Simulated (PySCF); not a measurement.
# TiOF2 (SMILES [O]=[Ti]([F])[F]): M06-2X/cc-pVDZ

Aim: the vertical ionisation energy of TiOF2 at M06-2X/cc-pVDZ, from 2 runs. Input form: a Python script.

The calculation is run with PySCF 2.14.0.

6 further runs of the same task are left out: 2 that didn't finish, 4 set aside as unsound or not needed.

## 1. The system as given

TiOF2: 4 atoms, total charge 0, spin state singlet. SMILES: `[O]=[Ti]([F])[F]`. The shape comes from GFN2-xTB, which is rough for such elements, and wasn't checked as a minimum.

Bond lengths: O1–Ti2 1.596 Å, Ti2–F3 1.722 Å, Ti2–F4 1.721 Å. Angles: O1–Ti2–F3 111.7°, O1–Ti2–F4 111.8°, F3–Ti2–F4 113.6°.

## 2. The energy at M06-2X/cc-pVDZ

job.py reads:

```python
# [O]=[Ti]([F])[F]
from pyscf import gto, dft

system = gto.Mole()
system.atom = 'O 0.126060 0.507440 1.465250; Ti -0.303530 -0.166110 0.083020; F 0.833410 -1.354510 -0.428040; F -0.655940 1.013190 -1.120230'
system.basis = 'cc-pvdz'
system.max_memory = 1860
system.verbose = 4
system.build()

calc0 = dft.RKS(system)
calc0.xc = 'm06-2x'
calc0.conv_tol = 1e-10
calc0.grids.level = 5
calc0.kernel()
if not calc0.converged:
    calc0 = calc0.newton().run(calc0.mo_coeff, calc0.mo_occ)

energy = calc0.e_tot
print('E = %.10f Eh' % energy)
```

Command:

```console
$ OMP_NUM_THREADS=1 python job.py
```

The program printed:

```text
PySCF version 2.14.0

[INPUT] num. atoms = 4
[INPUT] num. electrons = 48
[INPUT] charge = 0
[INPUT] spin (= nelec alpha-beta = 2S) = 0
[INPUT] symmetry False subgroup None
[INPUT] Mole.unit = angstrom
[INPUT] Symbol           X                Y                Z      unit          X                Y                Z       unit  Magmom
[INPUT]  1 O      0.126060000000   0.507440000000   1.465250000000 AA    0.238218875263   0.958922624649   2.768921204019 Bohr   0.0
[INPUT]  2 Ti    -0.303530000000  -0.166110000000   0.083020000000 AA   -0.573588570589  -0.313902406552   0.156885062861 Bohr   0.0
[INPUT]  3 F      0.833410000000  -1.354510000000  -0.428040000000 AA    1.574916649474  -2.559652932985  -0.808878370359 Bohr   0.0
[INPUT]  4 F     -0.655940000000   1.013190000000  -1.120230000000 AA   -1.239546954147   1.914651612148  -2.116927896522 Bohr   0.0

nuclear repulsion = 222.651612174616
number of shells = 22
number of NR pGTOs = 200
number of NR cGTOs = 85
basis = cc-pvdz
ecp = {}

******** <class 'pyscf.dft.rks.RKS'> ********
method = RKS
initial guess = minao
damping factor = 0
level_shift factor = 0
DIIS = <class 'pyscf.scf.diis.CDIIS'>
diis_start_cycle = 1
diis_space = 8
diis_damp = 0
SCF conv_tol = 1e-10
SCF conv_tol_grad = None
SCF max_cycles = 50
direct_scf = True
direct_scf_tol = 1e-13
XC library pyscf.dft.libxc version 7.0.0
    S. Lehtola, C. Steigemann, M. J.T. Oliveira, and M. A.L. Marques.,  SoftwareX 7, 1–5 (2018)
XC functionals = m06-2x
    Y. Zhao and D. G. Truhlar.,  Theor. Chem. Acc. 120, 215 (2008)
    Y. Zhao and D. G. Truhlar.,  Theor. Chem. Acc. 120, 215 (2008)
radial grids:
    Treutler-Ahlrichs [JCP 102, 346 (1995); DOI:10.1063/1.469408] (M4) radial grids

becke partition: Becke, JCP 88, 2547 (1988); DOI:10.1063/1.454033
pruning grids: <function nwchem_prune>
grids dens level: 5
symmetrized grids: False
atomic radii adjust function: <function treutler_atomic_radii_adjust>
small_rho_cutoff = 0
Set gradient conv threshold to 1e-05
Initial guess from minao.
tot grids = 176016
init E= -1124.13053745065
  HOMO = -0.496833549720144  LUMO = -0.134395731675248  gap/eV = 9.86244
cycle= 1 E= -1123.89692160999  delta_E= 0.234  |g|= 1.53  |ddm|= 4.31
  HOMO = -0.310693824366935  LUMO = -0.274070789909933  gap/eV = 0.99656
cycle= 2 E= -1114.54047069787  delta_E= 9.36  |g|= 6.93  |ddm|= 13.7
  HOMO = -0.319796782228406  LUMO = -0.113042857031534  gap/eV = 5.62606
cycle= 3 E= -1124.33825161621  delta_E= -9.8  |g|= 0.733  |ddm|= 12.5
  HOMO = -0.391869129580278  LUMO = -0.125390040126451  gap/eV = 7.25127
cycle= 4 E= -1124.39292566954  delta_E= -0.0547  |g|= 0.409  |ddm|=  2.1
  HOMO = -0.408565894676193  LUMO = -0.113086374409225  gap/eV = 8.04041
cycle= 5 E= -1124.42011735037  delta_E= -0.0272  |g|= 0.146  |ddm|= 0.524
  HOMO = -0.400285826112559  LUMO = -0.100139379175239  gap/eV = 8.16740
cycle= 6 E= -1124.42304758407  delta_E= -0.00293  |g|= 0.083  |ddm|= 0.516
  HOMO = -0.408119475351989  LUMO = -0.0984722651627825  gap/eV = 8.42593
cycle= 7 E= -1124.42437235235  delta_E= -0.00132  |g|= 0.00246  |ddm|= 0.0711
  HOMO = -0.408147560632459  LUMO = -0.0984013990314736  gap/eV = 8.42862
cycle= 8 E= -1124.42437566777  delta_E= -3.32e-06  |g|= 0.00122  |ddm|= 0.00949
  HOMO = -0.408180107253806  LUMO = -0.098400329652363  gap/eV = 8.42954
cycle= 9 E= -1124.42437664047  delta_E= -9.73e-07  |g|= 0.000384  |ddm|= 0.00612
  HOMO = -0.408216157836179  LUMO = -0.0984073033928512  gap/eV = 8.43033
cycle= 10 E= -1124.42437681501  delta_E= -1.75e-07  |g|= 0.000185  |ddm|= 0.00204
  HOMO = -0.408227755228234  LUMO = -0.0984009882186836  gap/eV = 8.43082
cycle= 11 E= -1124.42437682506  delta_E= -1.01e-08  |g|= 8.03e-05  |ddm|= 0.0003
  HOMO = -0.40822930096332  LUMO = -0.0984010399864195  gap/eV = 8.43086
cycle= 12 E= -1124.42437682726  delta_E= -2.2e-09  |g|= 1.64e-05  |ddm|= 0.000218
  HOMO = -0.408229112454674  LUMO = -0.0984019165459431  gap/eV = 8.43083
cycle= 13 E= -1124.42437682753  delta_E= -2.73e-10  |g|= 5.87e-06  |ddm|= 6.87e-05
  HOMO = -0.40822836883661  LUMO = -0.0984015313885136  gap/eV = 8.43082
cycle= 14 E= -1124.42437682758  delta_E= -4.98e-11  |g|= 2.07e-06  |ddm|= 3.03e-05
  HOMO = -0.408228578973058  LUMO = -0.098401698206966  gap/eV = 8.43082
Extra cycle  E= -1124.42437682759  delta_E= -1.36e-12  |g|= 1.33e-06  |ddm|= 1.43e-05
converged SCF energy = -1124.42437682759
E = -1124.4243768276 Eh
```

It took 16 s on 1 thread of AMD EPYC 9R45 (Zen 5), shared host; peak memory 0.47 GiB.

## 3. The doublet cation at the same level

calc.py reads:

```python
from pyscf import gto, dft

mol = gto.M(
    atom='O 0.126060 0.507440 1.465250; Ti -0.303530 -0.166110 0.083020; F 0.833410 -1.354510 -0.428040; F -0.655940 1.013190 -1.120230',
    verbose=3,
    basis='cc-pvdz',
    spin=1,
    charge=1,
    max_memory=1860,
)

mf = dft.UKS(mol, xc='m06-2x')
mf.grids.level = 5
mf.conv_tol = 1e-10
mf.kernel()
if not mf.converged:
    mf = mf.newton().run(mf.mo_coeff, mf.mo_occ)

e_final = mf.e_tot
print(f'total energy: {e_final:.8f} hartree')
```

Command:

```console
$ OMP_NUM_THREADS=1 python calc.py
```

The program printed:

```text
SCF not converged.
SCF energy = -1123.95696759112 after 50 cycles  <S^2> = 0.75996599  2S+1 = 2.0099413
converged SCF energy = -1123.95696757239  <S^2> = 0.75995683  2S+1 = 2.0099322
total energy: -1123.95696757 hartree
```

Run time: 1.9 min. Hardware: 1 thread of AMD EPYC 9R45 (Zen 5), shared host; peak memory 0.74 GiB.

## 4. Outcome

Level: M06-2X/cc-pVDZ.

| quantity | value |
| --- | --- |
| singlet TiOF2: total energy | -1124.42438 Eh |
| singlet TiOF2: dipole moment | 4.19 D |
| singlet TiOF2: HOMO energy | -11.11 eV |
| singlet TiOF2: LUMO energy | -2.68 eV |
| singlet TiOF2: HOMO–LUMO gap | 8.43 eV |
| doublet cation: total energy | -1123.95697 Eh |
| doublet cation: HOMO energy (highest over α and β) | -19.98 eV |
| doublet cation: LUMO energy (lowest over α and β) | -13.64 eV |
| doublet cation: ⟨S²⟩ | 0.760 |
| vertical ionisation energy (to the doublet cation) | 12.719 eV |

In words: The vertical ionisation energy comes to 12.72 eV (293 kcal/mol). The negative HOMO energy of the first species, 11.11 eV, lies 1.61 eV below that difference. Mulliken charges (singlet TiOF2) run from -0.33 on F3 to +0.95 on Ti2; they depend strongly on the basis. Mulliken charges (doublet cation) run from -0.19 on F3 to +1.36 on Ti2; they depend strongly on the basis.
